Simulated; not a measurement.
# Al3Ru2: the cost of one run

Computed with an electronic-structure code (DFT PBE, scalar-relativistic, plane waves, PAW, unless a step's input says otherwise).

10 further runs of the same task are left out: 10 set aside as unsound or not needed.

## 1. Starting point

It takes space group I4/mmm (No. 139, tetragonal). The conventional cell has a = 3.101 Å, b = 3.101 Å, c = 14.358 Å, α = 90.00°, β = 90.00°, γ = 90.00°. Around Al (site symmetry 4/mmm) lie 8 Ru at 2.67 Å and 2 Al at 2.78 Å. Al (site symmetry 4mm) has 5 Ru at 2.53 to 2.87 Å and 5 Al at 2.72 to 2.78 Å as nearest neighbours. Around Ru (site symmetry 4mm) lie 9 Al at 2.53 to 2.87 Å.

Coordinates:

```
CELL_PARAMETERS angstrom
-1.55067 1.55067 7.17902
1.55067 -1.55067 7.17902
1.55067 1.55067 -7.17902
ATOMIC_POSITIONS crystal
Al 0.00000 0.00000 0.00000
Al 0.80611 0.80611 0.00000
Al 0.19389 0.19389 0.00000
Ru 0.60599 0.60599 0.00000
Ru 0.39401 0.39401 0.00000
```

It goes back to an entry of the Materials Project, which need not be the stable form.

This cell was relaxed beforehand with the same method: volume 13.81 Å³/atom, gap on the mesh none (metal).

## 2. Plan of the line

The energy is mapped over a normal mode and a strain (zone-centre modes of the cell shown) (x along [1 0 0], y along [0 1 0], z along [0 0 1] of the conventional cell).

The axes are (1) amplitude of mode 4 (140 cm⁻¹), largest displacement in the unstrained cell: 11 values from −0.156 Å; (2) equal normal strain along x and y: 7 values from −4.00 %.

Nothing else is relaxed (the pattern is fixed in fractional coordinates). Energies count from the relaxed high-symmetry cell. Points are written as (first, second).

The modes come from a phonon run on the reference cell, made beforehand.

Displacement patterns for an amplitude of 1 (Å):

```
atom      x1     y1     z1
 Al1   0.000  0.000  0.000
 Al2  -0.482  0.000  0.000
 Al3   0.482  0.000  0.000
 Ru4   1.000  0.000  0.000
 Ru5  -1.000  0.000  0.000
```

## 3. Grid point (0.000 Å, −4.00 %)

Input file input.yaml:

```yaml
crystal:
  lattice:
    - [-1.4886478333, 1.4886478333, 7.1790225487]
    - [1.4886478333, -1.4886478333, 7.1790225487]
    - [1.4886478333, 1.4886478333, -7.1790225487]
  atoms:
    - { symbol: Al, position: [0.0, 0.0, 0.0] }
    - { symbol: Al, position: [0.8061065142, 0.8061065142, 0.0] }
    - { symbol: Al, position: [0.1938934858, 0.1938934858, 0.0] }
    - { symbol: Ru, position: [0.6059929233, 0.6059929233, 0.0] }
    - { symbol: Ru, position: [0.3940070767, 0.3940070767, 0.0] }
basis:
  ecutwfc: 420
kpoints:
  mp_grid: { grid: [18, 18, 18] }
hamiltonian:
  xc: pbe
  pseudopotentials: { kind: paw, paw: { folder: soft_1 } }
scf:
  occupations: { method: gaussian, width: 0.15 }
output:
  forces: true
  stress: true
  eigenvalues: true
```

The run is started by

```bash
$ dft run input.yaml --threads 4 --pin off --max-ram 8192MiB --backend cpu --events-out ev --progress --plain --runs-dir out
```

Q: Estimate wall time and peak memory on 4 threads of Arm Neoverse V2, shared host.

About 8.1 s, with a peak of 0.79 GiB.
